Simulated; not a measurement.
# CH6FNOTi: a spread of methods and bases, part 2 of 2

Gaussian basis; the settings change from run to run. The steps go on from the part before.

### 9 B97M-V/cc-pVTZ-DK

Options: charge +1, multiplicity 2, the search for lower states set to full.

in.yaml reads:

```yaml
crystal:
  periodic: [false, false, false]
  atoms:
    - {symbol: C, position_ang: [-0.097458, 1.575866, -0.061871]}
    - {symbol: Ti, position_ang: [-0.032879, -0.418936, 0.480056]}
    - {symbol: N, position_ang: [1.107580, -1.227630, -0.762819]}
    - {symbol: O, position_ang: [-1.692683, -1.027500, 0.259940]}
    - {symbol: F, position_ang: [0.664519, -0.414862, 2.105280]}
    - {symbol: H, position_ang: [0.906651, 2.007570, -0.021140]}
    - {symbol: H, position_ang: [-0.745629, 2.107714, 0.642849]}
    - {symbol: H, position_ang: [-0.495304, 1.689216, -1.073036]}
    - {symbol: H, position_ang: [0.805968, -1.753816, -1.570750]}
    - {symbol: H, position_ang: [2.115586, -1.243847, -0.688581]}
    - {symbol: H, position_ang: [-2.470850, -1.350875, 0.710675]}
basis:
  gaussian: {orbitals: cc-pVTZ-DK}
total_charge: 1
magnetization: {spin_polarized: true, initial_magnetization: 1}
hamiltonian: {xc: {name: B97M-V}}
scf: {lower_state_search: full}
```

Launch:

```sh
$ dft run in.yaml --threads 2 --pin off --events-out ev --progress --plain --max-ram 22528MiB --backend cuda --devices 0, --max-vram 18GiB
```

Log:

```text
Functional definition: B97M-V
  name "B97M-V"
  cite "Mardirossian & Head-Gordon, J. Chem. Phys. 142, 074111 (2015) doi:10.1063/1.4907719"
  cite "Becke, J. Chem. Phys. 107, 8554 (1997) doi:10.1063/1.475007"
  cite "Vydrov & Van Voorhis, J. Chem. Phys. 133, 244103 (2010) doi:10.1063/1.3521275"
  # Of w^i u^j: cxij and so on, Table III.
  parameter cx00 = 1.000
  parameter cx01 = 1.308
  parameter cx02 = 1.901
  parameter cx10 = 0.416
  parameter cx11 = 3.070
  parameter css00 = 1.000
  parameter css02 = -1.855
  parameter css10 = -5.668
  parameter css32 = -20.497
  parameter css42 = -20.364
  parameter cos00 = 1.000
  parameter cos01 = 1.573
  parameter cos03 = -6.298
  parameter cos10 = 2.535
  parameter cos32 = -6.427
  parameter b = 6.0
  parameter c = 0.01
  gx(w, u) = cx00 + cx01*u + cx02*u^2 + (cx10 + cx11*u)*w
  gss(w, u) = css00 + css02*u^2 + css10*w + (css32*w^3 + css42*w^4)*u^2
  gos(w, u) = cos00 + cos01*u + cos03*u^3 + cos10*w + cos32*w^3*u^2
  exchange = spin_sum(e_x_unif_s*gx(b97_w, b97_u_x))
  correlation = spin_sum(e_c_pw_mod_same_spin*gss(b97_w, b97_u_same))
      + integral(e_c_pw_mod_opposite_spin*gos(b97_w_opposite, b97_u_opposite)) + vv10(b, c)
1506 factors; their error is unknown
mean field evaluation 1: about -30590.0917 eV, gradient 9.0e1 eV
mean field evaluation 2: about -30115.9490 eV, gradient 3.9e2 eV
mean field evaluation 4: about -30605.5241 eV, gradient 5.5e1 eV
mean field evaluation 8: about -30617.8951 eV, gradient 2.8e0 eV
mean field evaluation 16: about -30617.9040 eV, gradient 2.1e-1 eV
mean field evaluation 32: about -30617.9041 eV, gradient 6.5e-4 eV
mean field evaluation 64: about -30542.5401 eV, gradient 1.1e2 eV
mean field evaluation 96: about -30460.7143 eV, gradient 1.6e2 eV
mean field evaluation 128: about -30452.1648 eV, gradient 1.6e2 eV
mean field evaluation 160: about -30617.9041 eV, gradient 6.9e-5 eV
mean field evaluation 192: about -30617.9041 eV, gradient 2.7e-5 eV
mean field evaluation 224: about -30617.9041 eV, gradient 2.3e-5 eV
mean field evaluation 256: about -30617.9041 eV, gradient 5.4e-5 eV
mean field evaluation 288: about -30617.9041 eV, gradient 2.2e-5 eV
mean field -30617.90408989 eV, -1125.1872217425 hartree, gradient 2.4e-5 eV, S^2 0.774570; 11 other end points of the search recorded, 0 dependent functions left out
reference -30617.90418838 eV, -1125.1872253620 hartree; 29, 28 occupied and 243, 244 virtual orbitals, 1506 factors
Total energy: -30617.90418838 eV, -1125.1872253620 hartree
Relativity: scalar
```

Run time: 21 s. Hardware: 1 × H100 (card shared with other runs) with 2 threads of AMD EPYC 7R13, shared host; peak host memory 1.2 GiB.

⟨S²⟩ 0.775.

### 10 r2SCAN0/def2-TZVPP

This run has charge -1, multiplicity 2, atoms shaken by 0.03 Å, finite nuclei, D3(BJ) dispersion, the search for lower states set to full.

in.yaml reads:

```yaml
crystal:
  periodic: [false, false, false]
  atoms:
    - {symbol: C, position_ang: [-0.064296, 1.594474, -0.029735]}
    - {symbol: Ti, position_ang: [0.003283, -0.424208, 0.465589]}
    - {symbol: N, position_ang: [1.022473, -1.204344, -0.764402]}
    - {symbol: O, position_ang: [-1.672211, -1.005211, 0.247981]}
    - {symbol: F, position_ang: [0.681439, -0.358299, 2.018710]}
    - {symbol: H, position_ang: [0.923573, 2.014092, -0.035007]}
    - {symbol: H, position_ang: [-0.789743, 2.106532, 0.607475]}
    - {symbol: H, position_ang: [-0.511634, 1.680515, -1.072409]}
    - {symbol: H, position_ang: [0.799653, -1.751968, -1.584852]}
    - {symbol: H, position_ang: [2.109220, -1.232207, -0.693336]}
    - {symbol: H, position_ang: [-2.510483, -1.392292, 0.703908]}
basis:
  gaussian: {orbitals: def2-TZVPP, nuclear_model: gaussian}
total_charge: -1
magnetization: {spin_polarized: true, initial_magnetization: 1}
hamiltonian: {xc: {name: r2SCAN0}, dispersion: d3bj}
scf: {lower_state_search: full}
output: {forces: true}
```

The command is unchanged.

Log:

```text
Warning: the engine holds no damping parameters fitted to this dispersion correction and functional, so the run takes those fitted to r2scan0 beside the three-body term, which d3bj leaves out (hamiltonian.dispersion, under Limitations)
Functional definition: r2SCAN0
  name "r2SCAN0"
  cite "Bursch, Neugebauer, Ehlert & Grimme, J. Chem. Phys. 156, 134105 (2022) doi:10.1063/5.0086040"
  cite "Furness, Kaplan, Ning, Perdew & Sun, J. Phys. Chem. Lett. 11, 8208 (2020) doi:10.1021/acs.jpclett.0c02405"
  cite "Furness, Kaplan, Ning, Perdew & Sun, J. Phys. Chem. Lett. 11, 9248 (2020) doi:10.1021/acs.jpclett.0c03077"
  parent r2scan
  parameter a = 0.25
  parameter k0 = 0.174
  parameter k1 = 0.065
  parameter a1 = 4.9479
  exchange = (1 - a)*r2scan_x(k0 = k0, k1 = k1, a1 = a1) + a*exact_x
  correlation = r2scan_c
1508 factors; their error is unknown
mean field evaluation 1: about -30494.1911 eV, gradient 5.0e1 eV
mean field evaluation 2: about -30478.5429 eV, gradient 7.6e1 eV
mean field evaluation 4: about -30503.9881 eV, gradient 5.0e0 eV
mean field evaluation 8: about -30504.1248 eV, gradient 2.0e-1 eV
mean field evaluation 16: about -30504.2677 eV, gradient 2.5e-2 eV
mean field evaluation 32: about -30504.2678 eV, gradient 1.4e-3 eV
mean field evaluation 64: about -30504.0828 eV, gradient 1.1e0 eV
mean field evaluation 96: about -30432.4684 eV, gradient 1.2e2 eV
mean field evaluation 128: about -30504.2678 eV, gradient 2.2e-2 eV
mean field evaluation 160: about -30503.2612 eV, gradient 9.4e0 eV
mean field evaluation 192: about -30504.1206 eV, gradient 1.4e-1 eV
mean field evaluation 224: about -30504.2678 eV, gradient 2.3e-5 eV
mean field -30504.26783012 eV, -1121.0111662215 hartree, gradient 1.9e-6 eV, S^2 0.753254; 12 other end points of the search recorded, 0 dependent functions left out
the calculation of the forces begins
reference -30504.26784722 eV, -1121.0111668500 hartree; 30, 29 occupied and 242, 243 virtual orbitals, 1508 factors
Total energy: -30504.33776117 eV, -1121.0137361402 hartree
Atom 0 at    -0.064296     1.594474    -0.029735 Å, force    -1.418734     0.488735    -1.820717 eV/Å
Atom 1 at     0.003283    -0.424208     0.465589 Å, force    -1.703474     2.537749    -1.748705 eV/Å
Atom 2 at     1.022473    -1.204344    -0.764402 Å, force     5.495712    -2.474765    -2.963031 eV/Å
Atom 3 at    -1.672211    -1.005211     0.247981 Å, force    -6.487363    -2.834558     1.648335 eV/Å
Atom 4 at     0.681439    -0.358299     2.018710 Å, force     2.128486    -0.223158     5.521749 eV/Å
Atom 5 at     0.923573     2.014092    -0.035007 Å, force     0.400071     0.703679     0.118895 eV/Å
Atom 6 at    -0.789743     2.106532     0.607475 Å, force     0.386174     0.235691     0.239771 eV/Å
Atom 7 at    -0.511634     1.680515    -1.072409 Å, force     0.657535     0.044548     0.938459 eV/Å
Atom 8 at     0.799653    -1.751968    -1.584852 Å, force    -0.025388     0.099779    -0.030668 eV/Å
Atom 9 at     2.109220    -1.232207    -0.693336 Å, force    -2.427595     0.044695    -0.260001 eV/Å
Atom 10 at    -2.510483    -1.392292     0.703908 Å, force     2.994576     1.377604    -1.644087 eV/Å
Dipole moment:    -0.043951    -0.474472     0.029277 e Å
```

It took 19 s on 1 × H100 (card shared with other runs) with 2 threads of AMD EPYC 7R13, shared host; peak host memory 1 GiB.

Largest force 7.269 eV/Å, ⟨S²⟩ 0.753.

### 11 The runs in one table

```csv
level,charge,multiplicity,geometry,functions,energy (eV),time
PBEsol/6-31G*,0,1,shaken,108,-30440.254,7.5 s
r2SCAN0/6-31G,0,1,relaxed,77,-30499.000,15 s
revPBE/ANO-RCC-VTZP,0,1,relaxed,263,-30632.533,14 s
PBE0-DH/aug-cc-pVDZ,0,1,relaxed,205,-30495.012,43 s
RPA/def2-TZVPP,0,1,scaled,272,-30484.353,5.5 s
RPBE/def2-TZVPP,0,1,"relaxed, point charge",272,-30511.324,2.3 s
BHLYP/pcseg-2,0,1,relaxed,260,-30507.395,5.5 s
B97M-V/cc-pVTZ-DK,1,2,relaxed,272,-30617.904,21 s
r2SCAN0/def2-TZVPP,-1,2,shaken,272,-30504.338,19 s
```

### 12 What came out

The summary covers parts 1 to 2.

| quantity | value |
| --- | --- |
| runs | 9 |
| quickest | RPBE/def2-TZVPP, 2.3 s |
| slowest | PBE0-DH/aug-cc-pVDZ, 43 s |
| spread of total energies, same state and geometry | 137.5 eV |
| dipole, same state and geometry | 1.81 to 1.90 D |

In words: PBE0-DH/aug-cc-pVDZ took 19 times as long as RPBE/def2-TZVPP. The jobs differ in tasks and options as well as level. Total energies at one charge and spin differ by 138 eV between levels, so only differences within one level mean anything. Some of these runs are scalar-relativistic and others not, which shifts the totals of all-electron atoms past neon by eV; core potentials, where a basis has them, take the core out of the total altogether. At the PBE0-D4/def2-TZVP geometry and in the same state, runs without warnings or point charges leave forces up to 0.93 eV/Å (r2SCAN0/6-31G), against 9.3 eV/Å where the atoms were moved.
